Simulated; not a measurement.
# LaN3F: a trial structure relaxed, part 3 of 3

Where does this trial cell of LaN3F go when cell and atoms are let free?

DFT PBE, scalar-relativistic, plane waves, PAW.

## (4) Another rough relaxation

The end of the coarse run is made exact in the group found at a tolerance of 0.06 Å and reduced to its primitive cell.

Input file input.yaml:

```yaml
crystal:
  lattice:
    - [3.4902804063, 0.0, 0.0]
    - [0.0, 3.4902804063, 0.0]
    - [0.0, 0.0, 5.4069992425]
  atoms:
    - { symbol: La, position: [0.0, 0.0, 0.974255568] }
    - { symbol: "N", position: [0.0, 0.5, 0.3011104367] }
    - { symbol: "N", position: [0.5, 0.5, 0.3507799608] }
    - { symbol: "N", position: [0.5, 0.0, 0.3011104367] }
    - { symbol: F, position: [0.5, 0.5, 0.8453426178] }
basis:
  ecutwfc: 420
kpoints:
  mp_grid: { grid: [6, 6, 4] }
hamiltonian:
  xc: pbe
scf:
  occupations: { method: gaussian, width: 0.1 }
  lower_state_search: "off"
output:
  forces: true
  stress: true
  eigenvalues: true
relax:
  adjacent_minimum: "off"
  f_tol: 0.04
  max_steps: 70
  cell: { stress_tol: 0.4 }
```

The run is started by

```sh
> dft run input.yaml --threads 1 --pin off --max-ram 2560MiB --backend cpu --events-out ev --progress --plain --runs-dir out
```

Log (excerpt; [...] marks lines left out):

```text
[...]
relax step   6: F+E_penalty+E_count = -8206.35535851 eV  Δ(F+E_penalty+E_count) = -1.934e-3 eV  max|allowed force component| = 4.026e-3 eV/Å  Δτ_max = 0.0000 Å  P = +0.023 GPa  Ω = 66.304 Å³  stress off target by 5.82e-2 GPa  SCF on the basis re-selected at this cell (its energy is not [...]
SCF converged after 4 iterations
Free energy (F): -8206.355359 eV
[...]
E sigma→0 (E₀):  -8206.349607 eV
[...]
    - [8.322334360262507e-35, 3.526075111420573, 0.0]
    - [6.704161894925334e-32, 0.0, 5.332850351108144]
  atoms:
    - { symbol: La, position: [4.9661825073418647e-33, 1.3177747429038154e-82, 0.9824125655857817] }
    - { symbol: N, position: [-5.4076209524389205e-33, 0.5, 0.30964285652318974] }
    - { symbol: N, position: [0.5, 0.5, 0.33000760437775645] }
    - { symbol: N, position: [0.5, 1.3895289520835998e-67, 0.30964285652318974] }
    - { symbol: F, position: [0.5, 0.5, 0.8408931369900821] }
```

Wall time 32 s (1 thread of Intel Xeon at 2.70GHz, shared host); peak memory 0.41 GiB.

## (5) Relaxation on the finer mesh

The end of the coarse run is made exact in the group found at a tolerance of 0.06 Å and reduced to its primitive cell.

Input file input.yaml:

```yaml
crystal:
  lattice:
    - [3.5260751114, 0.0, 0.0]
    - [0.0, 3.5260751114, 0.0]
    - [0.0, 0.0, 5.3328503511]
  atoms:
    - { symbol: La, position: [0.0, 0.0, 0.9824125656] }
    - { symbol: "N", position: [0.0, 0.5, 0.3096428565] }
    - { symbol: "N", position: [0.5, 0.5, 0.3300076044] }
    - { symbol: "N", position: [0.5, 0.0, 0.3096428565] }
    - { symbol: F, position: [0.5, 0.5, 0.840893137] }
basis:
  ecutwfc: 420
kpoints:
  mp_grid: { grid: [10, 10, 8] }
hamiltonian:
  xc: pbe
scf:
  occupations: { method: gaussian, width: 0.1 }
output:
  forces: true
  stress: true
  eigenvalues: true
relax:
  adjacent_minimum: "off"
  f_tol: 0.01
  max_steps: 80
  cell: { stress_tol: 0.05 }
```

The run is started by

```sh
> dft run input.yaml --threads 1 --pin off --max-ram 2560MiB --backend cpu --events-out ev --progress --plain --runs-dir out
```

Log:

```text
Warning: RAYON_NUM_THREADS=1 ignored (pool sized by the plan → 1); use --threads N
[... 10 set-up lines as earlier in the session ...]
Crystal: 5 atoms, lattice volume = 66.304 Å³
Basis set: ecut = 420 eV, 1293 PW (Γ), exchange–correlation on 48×48×72 points (8 copies of the dense FFT grid, shifted against one another)
Bands: 22, of which v1, the nominal top of the filled ones, is band 17 counted from 1 (16 counted from 0)
[... 1 set-up line as earlier in the session ...]
Space group: P4mm (ITA 99), of the structure as read, at distance tolerance 4.0e-5 Å
k-points: 105 of 800 (time reversal used)
[... 10 set-up lines as earlier in the session ...]
SCF iter   1: F=—  HF=-8206.275702 eV  |F-HF|=—  |Δ(HF+E_count)|=         —  Δρ=1.78e-2  dr2=1.81e-1  ethr=1.77e-3  ⟨swp⟩=4.0  Hψ=10093  notcnv=0
preconditioner: auto → LDOS  [metal: Δε(μ)=0.030 eV  Ē_g=11.551 eV  σ=0.100 eV  W_gap=0.17  n_scr=16 (ndim 8)  ℏωp=25.4 eV  f_vac=0.073  D(μ)=2.19/eV (n_scr^D=16)  β→1.0]
SCF iter   2: F=—  HF=-8206.245224 eV  |F-HF|=—  |Δ(HF+E_count)|=   3.05e-2  Δρ=6.44e-3  dr2=1.38e-2  ethr=5.49e-4  ⟨swp⟩=2.0  Hψ=4322  notcnv=0  defer=111
SCF iter   3: F=—  HF=-8206.246176 eV  |F-HF|=—  |Δ(HF+E_count)|=   9.53e-4  Δρ=2.83e-3  dr2=3.44e-3  ethr=4.18e-5  ⟨swp⟩=2.0  Hψ=3739  notcnv=0  defer=111
SCF iter   4: F=—  HF=-8206.245684 eV  |F-HF|=—  |Δ(HF+E_count)|=   4.92e-4  Δρ=1.08e-3  dr2=8.14e-4  ethr=1.04e-5  ⟨swp⟩=2.1  Hψ=3344  notcnv=0  defer=111
SCF iter   5: F=—  HF=-8206.245590 eV  |F-HF|=—  |Δ(HF+E_count)|=   9.39e-5  Δρ=2.05e-4  dr2=1.82e-5  ethr=2.47e-6  ⟨swp⟩=2.2  Hψ=3418  notcnv=0  defer=111
SCF iter   6: F=—  HF=-8206.245435 eV  |F-HF|=—  |Δ(HF+E_count)|=   1.55e-4  Δρ=7.34e-5  dr2=1.99e-6  ethr=5.53e-8  ⟨swp⟩=2.0  Hψ=3775  notcnv=0  defer=66
SCF iter   7: F=—  HF=-8206.245436 eV  |F-HF|=—  |Δ(HF+E_count)|=   6.61e-7  Δρ=1.99e-5  dr2=2.10e-7  ethr=6.02e-9  ⟨swp⟩=2.0  Hψ=3646  notcnv=0  defer=58
SCF iter   8: F=-8206.245436 eV  HF=-8206.245436 eV  |F-HF|=1.78e-9  |Δ(HF+E_count)|=   8.73e-8  Δρ=4.32e-6  dr2=6.83e-9  ethr=3.03e-10  ⟨swp⟩=8.9  Hψ=9621  notcnv=0
SCF 1 converged in 8 iterations: F = -8206.245436 eV  dr2 = 6.83e-9
relax step   1: F+E_penalty+E_count = -8206.24543587 eV  Δ(F+E_penalty+E_count) = +0.000e0 eV  max|allowed force component| = 5.427e-2 eV/Å  Δτ_max = 0.0000 Å  P = -0.003 GPa  Ω = 66.304 Å³  (8 SCF iters, dr2 threshold 1.00e-7 eV, accepted)
Crystal: 5 atoms, lattice volume = 66.238 Å³
[... 2 set-up lines as earlier in the session ...]
iter 1 solved again at ethr=1.17e-6 eV; its pass at ethr=3.10e-3 eV (dr2=3.86e-4 eV) is discarded
SCF iter   1: F=—  HF=-8206.246259 eV  |F-HF|=—  |Δ(HF+E_count)|=         —  Δρ=8.71e-4  dr2=3.96e-4  ethr=1.17e-6  ⟨swp⟩=2.4  Hψ=14398  notcnv=0
preconditioner: auto → LDOS  [metal: Δε(μ)=0.074 eV  Ē_g=11.573 eV  σ=0.100 eV  W_gap=0.38  n_scr=16 (ndim 8)  ℏωp=25.4 eV  f_vac=0.068  D(μ)=2.38/eV (n_scr^D=20)  β→1.0]
SCF iter   2: F=—  HF=-8206.246190 eV  |F-HF|=—  |Δ(HF+E_count)|=   6.90e-5  Δρ=4.65e-4  dr2=1.59e-4  ethr=1.17e-6  ⟨swp⟩=2.0  Hψ=3941  notcnv=0
SCF iter   3: F=—  HF=-8206.245974 eV  |F-HF|=—  |Δ(HF+E_count)|=   2.15e-4  Δρ=8.78e-5  dr2=4.85e-6  ethr=4.83e-7  ⟨swp⟩=2.0  Hψ=3755  notcnv=0
SCF iter   4: F=—  HF=-8206.245974 eV  |F-HF|=—  |Δ(HF+E_count)|=   5.80e-7  Δρ=3.63e-5  dr2=7.83e-7  ethr=1.47e-8  ⟨swp⟩=2.0  Hψ=3781  notcnv=0
SCF iter   5: F=-8206.245974 eV  HF=-8206.245974 eV  |F-HF|=3.86e-9  |Δ(HF+E_count)|=   2.81e-9  Δρ=9.38e-6  dr2=3.20e-8  ethr=5.58e-10  ⟨swp⟩=5.5  Hψ=10602  notcnv=0
SCF 2 converged in 5 iterations: F = -8206.245974 eV  dr2 = 3.20e-8
relax step   2: F+E_penalty+E_count = -8206.24597364 eV  Δ(F+E_penalty+E_count) = -5.378e-4 eV  max|allowed force component| = 4.415e-2 eV/Å  Δτ_max = 0.0059 Å  P = +0.029 GPa  Ω = 66.238 Å³  energy of the carried Pulay correction = +2.422e-4 eV  (5 SCF iters, dr2 threshold 1.84e-7 eV, accepted)
Crystal: 5 atoms, lattice volume = 66.147 Å³
iter 1 solved again at ethr=5.21e-7 eV; its pass at ethr=3.10e-3 eV (dr2=1.72e-4 eV) is discarded
SCF iter   1: F=—  HF=-8206.246667 eV  |F-HF|=—  |Δ(HF+E_count)|=         —  Δρ=6.84e-4  dr2=1.75e-4  ethr=5.21e-7  ⟨swp⟩=2.2  Hψ=14682  notcnv=0
preconditioner: auto → LDOS  [metal: Δε(μ)=0.066 eV  Ē_g=11.570 eV  σ=0.100 eV  W_gap=0.35  n_scr=16 (ndim 8)  ℏωp=25.4 eV  f_vac=0.066  D(μ)=2.49/eV (n_scr^D=20)  β→1.0]
SCF iter   2: F=—  HF=-8206.246653 eV  |F-HF|=—  |Δ(HF+E_count)|=   1.42e-5  Δρ=3.76e-4  dr2=6.07e-5  ethr=5.21e-7  ⟨swp⟩=2.0  Hψ=3940  notcnv=0
SCF iter   3: F=—  HF=-8206.246488 eV  |F-HF|=—  |Δ(HF+E_count)|=   1.65e-4  Δρ=1.35e-4  dr2=8.15e-6  ethr=1.84e-7  ⟨swp⟩=2.0  Hψ=3751  notcnv=0
SCF iter   4: F=—  HF=-8206.246487 eV  |F-HF|=—  |Δ(HF+E_count)|=   1.83e-6  Δρ=2.46e-5  dr2=4.20e-7  ethr=2.47e-8  ⟨swp⟩=2.0  Hψ=3565  notcnv=0
SCF iter   5: F=-8206.246487 eV  HF=-8206.246487 eV  |F-HF|=1.50e-8  |Δ(HF+E_count)|=   4.00e-8  Δρ=7.50e-6  dr2=2.90e-8  ethr=3.69e-10  ⟨swp⟩=5.5  Hψ=9824  notcnv=0
SCF 3 converged in 5 iterations: F = -8206.246487 eV  dr2 = 2.90e-8
relax step   3: F+E_penalty+E_count = -8206.24648653 eV  Δ(F+E_penalty+E_count) = -5.129e-4 eV  max|allowed force component| = 1.023e-2 eV/Å  Δτ_max = 0.0075 Å  P = -0.031 GPa  Ω = 66.147 Å³  energy of the carried Pulay correction = +5.713e-4 eV  (5 SCF iters, dr2 threshold 1.22e-7 eV, accepted)
Crystal: 5 atoms, lattice volume = 66.151 Å³
iter 1 solved again at ethr=1.40e-7 eV; its pass at ethr=3.10e-3 eV (dr2=4.61e-5 eV) is discarded
SCF iter   1: F=—  HF=-8206.246637 eV  |F-HF|=—  |Δ(HF+E_count)|=         —  Δρ=2.61e-4  dr2=4.40e-5  ethr=1.40e-7  ⟨swp⟩=1.6  Hψ=13532  notcnv=0
preconditioner: auto → LDOS  [metal: Δε(μ)=0.069 eV  Ē_g=11.575 eV  σ=0.100 eV  W_gap=0.36  n_scr=16 (ndim 8)  ℏωp=25.4 eV  f_vac=0.068  D(μ)=2.51/eV (n_scr^D=20)  β→1.0]
SCF iter   2: F=—  HF=-8206.246481 eV  |F-HF|=—  |Δ(HF+E_count)|=   1.57e-4  Δρ=1.18e-4  dr2=5.88e-6  ethr=1.33e-7  ⟨swp⟩=2.0  Hψ=3671  notcnv=0
SCF iter   3: F=—  HF=-8206.246479 eV  |F-HF|=—  |Δ(HF+E_count)|=   1.45e-6  Δρ=3.30e-5  dr2=8.52e-7  ethr=1.78e-8  ⟨swp⟩=2.0  Hψ=3762  notcnv=0
SCF iter   4: F=—  HF=-8206.246479 eV  |F-HF|=—  |Δ(HF+E_count)|=   9.21e-8  Δρ=1.20e-5  dr2=9.08e-8  ethr=2.58e-9  ⟨swp⟩=2.7  Hψ=3849  notcnv=0
SCF iter   5: F=—  HF=-8206.246479 eV  |F-HF|=—  |Δ(HF+E_count)|=   5.88e-9  Δρ=4.95e-6  dr2=1.20e-8  ethr=2.75e-10  ⟨swp⟩=2.1  Hψ=3431  notcnv=0
SCF iter   6: F=-8206.246479 eV  HF=-8206.246479 eV  |F-HF|=6.00e-10  |Δ(HF+E_count)|=  9.15e-10  Δρ=1.40e-6  dr2=1.02e-9  ethr=1.98e-11  ⟨swp⟩=4.8  Hψ=8028  notcnv=0
SCF 4 converged in 6 iterations: F = -8206.246479 eV  dr2 = 1.02e-9
relax step   4: F+E_penalty+E_count = -8206.24647902 eV  Δ(F+E_penalty+E_count) = +7.507e-6 eV  max|allowed force component| = 1.215e-2 eV/Å  Δτ_max = 0.0011 Å  P = +0.034 GPa  Ω = 66.151 Å³  energy of the carried Pulay correction = +5.574e-4 eV  (6 SCF iters, dr2 threshold 6.54e-9 eV, accepted)
Crystal: 5 atoms, lattice volume = 66.173 Å³
iter 1 solved again at ethr=4.38e-8 eV; its pass at ethr=3.10e-3 eV (dr2=1.45e-5 eV) is discarded
SCF iter   1: F=—  HF=-8206.246561 eV  |F-HF|=—  |Δ(HF+E_count)|=         —  Δρ=1.33e-4  dr2=1.40e-5  ethr=4.38e-8  ⟨swp⟩=2.1  Hψ=14587  notcnv=0
preconditioner: auto → LDOS  [metal: Δε(μ)=0.065 eV  Ē_g=11.576 eV  σ=0.100 eV  W_gap=0.34  n_scr=16 (ndim 8)  ℏωp=25.4 eV  f_vac=0.068  D(μ)=2.51/eV (n_scr^D=20)  β→1.0]
SCF iter   2: F=—  HF=-8206.246407 eV  |F-HF|=—  |Δ(HF+E_count)|=   1.54e-4  Δρ=6.38e-5  dr2=1.50e-6  ethr=4.25e-8  ⟨swp⟩=2.0  Hψ=3499  notcnv=0
SCF iter   3: F=—  HF=-8206.246407 eV  |F-HF|=—  |Δ(HF+E_count)|=   9.40e-9  Δρ=3.42e-5  dr2=6.77e-7  ethr=4.53e-9  ⟨swp⟩=2.0  Hψ=3935  notcnv=0
SCF iter   4: F=—  HF=-8206.246407 eV  |F-HF|=—  |Δ(HF+E_count)|=   5.66e-8  Δρ=1.57e-5  dr2=1.71e-7  ethr=2.05e-9  ⟨swp⟩=2.0  Hψ=3474  notcnv=0
SCF iter   5: F=-8206.246407 eV  HF=-8206.246407 eV  |F-HF|=5.28e-9  |Δ(HF+E_count)|=   2.73e-8  Δρ=3.43e-6  dr2=7.31e-9  ethr=6.15e-11  ⟨swp⟩=3.0  Hψ=9830  notcnv=0
SCF 5 converged in 5 iterations: F = -8206.246407 eV  dr2 = 7.31e-9
relax step   5: F+E_penalty+E_count = -8206.24640675 eV  Δ(F+E_penalty+E_count) = +7.227e-5 eV  max|allowed force component| = 1.582e-3 eV/Å  Δτ_max = 0.0004 Å  P = +0.006 GPa  Ω = 66.173 Å³  energy of the carried Pulay correction = +4.752e-4 eV  (5 SCF iters, dr2 threshold 2.03e-8 eV, accepted)
Initial wavefunctions: pseudopotential atomic-orbital guess (no wavefunctions were taken with the density)
iter 1 solved again at ethr=9.95e-9 eV; its pass at ethr=3.10e-3 eV (dr2=3.28e-6 eV) is discarded
SCF iter   1: F=—  HF=-8206.246031 eV  |F-HF|=—  |Δ(HF+E_count)|=         —  Δρ=2.22e-5  dr2=6.89e-8  ethr=9.95e-9  ⟨swp⟩=4.2  Hψ=17983  notcnv=0
preconditioner: auto → LDOS  [metal: Δε(μ)=0.066 eV  Ē_g=11.575 eV  σ=0.100 eV  W_gap=0.35  n_scr=16 (ndim 8)  ℏωp=25.4 eV  f_vac=0.068  D(μ)=2.51/eV (n_scr^D=20)  β→1.0]
SCF iter   2: F=—  HF=-8206.245878 eV  |F-HF|=—  |Δ(HF+E_count)|=   1.52e-4  Δρ=2.09e-5  dr2=1.49e-7  ethr=2.09e-10  ⟨swp⟩=3.0  Hψ=4624  notcnv=0
SCF iter   3: F=—  HF=-8206.245878 eV  |F-HF|=—  |Δ(HF+E_count)|=   1.07e-8  Δρ=5.11e-6  dr2=9.11e-9  ethr=2.09e-10  ⟨swp⟩=2.0  Hψ=3688  notcnv=0
SCF iter   4: F=—  HF=-8206.245878 eV  |F-HF|=—  |Δ(HF+E_count)|=   9.25e-9  Δρ=2.60e-6  dr2=2.86e-9  ethr=2.76e-11  ⟨swp⟩=2.0  Hψ=3706  notcnv=0
SCF iter   5: F=—  HF=-8206.245878 eV  |F-HF|=—  |Δ(HF+E_count)|=   1.43e-9  Δρ=6.01e-7  dr2=1.44e-10  ethr=8.68e-12  ⟨swp⟩=2.0  Hψ=3702  notcnv=0
SCF iter   6: F=-8206.245878 eV  HF=-8206.245878 eV  |F-HF|=2.73e-11  |Δ(HF+E_count)|=  5.46e-12  Δρ=2.31e-7  dr2=3.72e-11  ethr=1.00e-12  ⟨swp⟩=4.3  Hψ=7995  notcnv=0
SCF 6 converged in 6 iterations: F = -8206.245878 eV  dr2 = 3.72e-11
relax step   6: F+E_penalty+E_count = -8206.24587847 eV  Δ(F+E_penalty+E_count) = +5.283e-4 eV  max|allowed force component| = 1.524e-3 eV/Å  Δτ_max = 0.0000 Å  P = -0.008 GPa  Ω = 66.173 Å³  stress off target by 4.77e-2 GPa  SCF on the basis re-selected at this cell (its energy is not comparable with the rows above)  (6 SCF iters)
basis re-selected at this cell: Δ(F+E_penalty+E_count) = +5.283e-4 eV, ΔP = -0.014 GPa vs the last step (what re-selecting the basis moved, of the pressure what is left beyond the Pulay correction that the steps carried, after the strain that the cell walked since its last selection, with what the two solves' SCF thresholds leave and, on support functions, any second-order correction that the steps lacked; it is no measure of the basis error at this ecutwfc). This SCF's stress stands 4.77e-2 GPa from its target on what of the cell is left free (relax.cell.stress_tol is 5.00e-2 GPa) and its largest allowed force component is 1.52e-3 eV/Å (relax.f_tol is 1.00e-2 eV/Å): within both
SCF converged after 6 iterations
Free energy (F): -8206.245878 eV
Harris-Foulkes:  -8206.245878 eV  (|F-HF|=2.73e-11)
Internal energy: -8206.233327 eV  (E = F + TS)
E sigma→0 (E₀):  -8206.239603 eV
Entropy (-TS):   -0.012552 eV (-2.510 meV/atom)
Fermi energy:    9.024765 eV
--- Per-component energies (eV) ---
  E_band       = -56.955381
  E_kinetic    = 770.801468
  E_local      = -1577.626474  (includes V_loc(G=0)·N_el)
  E_nonlocal   = 310.398052
  E_hartree    = 547.953986
  E_xc         = -395.818580
  E_vxc        = -474.119234  (∫ρ·V_xc dr)
  E_paw        = -5994.696122  (= ΣΔE_a)
  E_vpaw       = -182.319399  (= ΣTr[D̂ρ^β])
  E_aug_tail   = 0.002304  (compensation charges beyond the density's cutoff)
  E_ewald      = -1867.247960
  E_smearing   = -0.012552  (= −TS)
  E_closure    = -0.000000  (closes the sum)
  Σ components = -8206.245878   (vs F -8206.245878, Δ=0.00e0)
--- Forces (eV/Å), atoms counted from 1 ---
  atom   1  La    -0.00000000     0.00000000    -0.00152505
  atom   2  N     -0.00000000     0.00000000     0.00022384
  atom   3  N      0.00000000     0.00000000     0.00133360
  atom   4  N      0.00000000    -0.00000000     0.00022384
  atom   5  F     -0.00000000     0.00000000    -0.00025898
  max |Σ_I F_I| component: 2.75e-6 eV/Å
--- Stress (GPa, compression-positive) ---
       -0.035302      -0.000000       0.000000
       -0.000000      -0.035302       0.000000
        0.000000       0.000000       0.047749
  P = ⅓ Tr σ = -0.0076 GPa (-0.076 kbar)
--- Band table (eV; the first three rows and the last of 105) ---
  k-point 0: bands = ["-23.1436", "-14.9557", "-9.7991", "-6.4366", "-6.4366", "-6.1333", "-2.7543", "1.5410", "1.5410", "1.5735", "2.6743", "3.5548", "3.5548", "5.5430", "7.2005", "8.6077", "8.6077", "10.5777", "10.6171", "11.9060", "11.9886", "11.9886"]
  k-point 1: bands = ["-23.1434", "-14.9558", "-9.8099", "-6.4359", "-6.4359", "-6.1167", "-2.7535", "1.5359", "1.5359", "1.5694", "2.7615", "3.5572", "3.5572", "5.3936", "7.1738", "8.6026", "8.6026", "10.5754", "10.6578", "11.9091", "11.9901", "11.9901"]
  k-point 2: bands = ["-23.1428", "-14.9561", "-9.8356", "-6.4344", "-6.4344", "-6.0771", "-2.7516", "1.5233", "1.5233", "1.5684", "2.9977", "3.5629", "3.5629", "5.0079", "7.1111", "8.5903", "8.5903", "10.5601", "10.7527", "11.9178", "11.9936", "11.9936"]
  k-point 104: bands = ["-22.7966", "-15.0327", "-8.0766", "-8.0766", "-6.7717", "-6.6437", "-4.5601", "-4.5601", "3.5978", "3.5978", "3.7172", "5.4454", "6.3884", "7.1831", "7.1831", "9.7039", "10.2620", "10.7340", "10.7340", "11.6672", "11.6672", "11.7562"]
--- Relaxed structure (5 steps of the walk, 5 accepted, 1 SCFs on fresh bases) ---
  F+E_penalty+E_count = -8206.24587847 eV   max|allowed force component| = 1.524e-3 eV/Å   (the final SCF, on the basis selected at the relaxed cell)
  cell:  # Å, volume = 66.1734 Å³
    - [3.5251774423979483, 0.0, 3.62413992944748e-32]
    - [0.0, 3.5251774423979483, 0.0]
    - [5.48116398108034e-32, 0.0, 5.325022483687377]
  atoms:
    - { symbol: La, position: [3.714136315330338e-33, 0.0, 0.9809070508014653] }
    - { symbol: N, position: [-4.1510935288986125e-33, 0.5, 0.3089230607277617] }
    - { symbol: N, position: [0.5, 0.5, 0.33220264368038055] }
    - { symbol: N, position: [0.5, 0.0, 0.3089230607277617] }
    - { symbol: F, position: [0.5, 0.5, 0.8416432040626306] }
```

Run time: 1.7 min. Hardware: 1 thread of Intel Xeon at 2.70GHz, shared host; peak memory 0.5 GiB.

The steps of the relaxation:

```csv
step,E - E(step 1) (eV/cell),largest force component (eV/Å),pressure (GPa),volume (Å³)
1,0.0000,0.0543,0.00,66.30
2,-0.0005,0.0441,0.03,66.24
3,-0.0011,0.0102,-0.03,66.15
4,-0.0010,0.0122,0.03,66.15
5,-0.0010,0.0016,0.01,66.17
6,-0.0004,0.0015,-0.01,66.17
```

Step 1 is the start. Step 6 repeats the geometry before it on a plane-wave basis chosen anew for that cell, so its energy need not be comparable with the rows above.

|  | before | after | change |
| --- | --- | --- | --- |
| a (Å) | 3.526 | 3.525 | 0.0 % |
| b (Å) | 3.526 | 3.525 | 0.0 % |
| c (Å) | 5.333 | 5.325 | -0.1 % |
| volume (Å³/atom) | 13.26 | 13.23 | -0.2 % |
| shortest distance (Å) | 1.766 | 1.767 | 0.0 % |
| space group (0.01 Å) | P4mm | P4mm | same |

The run keeps the 8 symmetry operations of the start, so it could not have lowered the symmetry.

## (6) Outcome

What follows sums up all 3 parts. Changes of volume or cell count from the first structure of part 1.

| quantity | value |
| --- | --- |
| symmetry at the end (tolerance 0.05 Å) | space group P4mm (No. 99) |
| conventional cell | a = 3.525 Å, b = 3.525 Å, c = 5.325 Å, α = 90.00°, β = 90.00°, γ = 90.00° |
| volume | 13.23 Å³/atom |
| energy over the elements (uncorrected; H, N, O, F and Cl as molecules) | +0.30 eV/atom |
| gap on the mesh | none (metal) |

**Reading.** The space group P4mm (No. 99) is kept, and the volume per atom shrinks by 7.0 % from the first guess. With a positive formation energy it can't be a ground state. No finished test with a distortion of lower symmetry is shown, so the end may be a saddle point. Spin-orbit coupling is left out for La. Spin polarisation is off in the runs that give these values; a magnetic solution could lie lower.
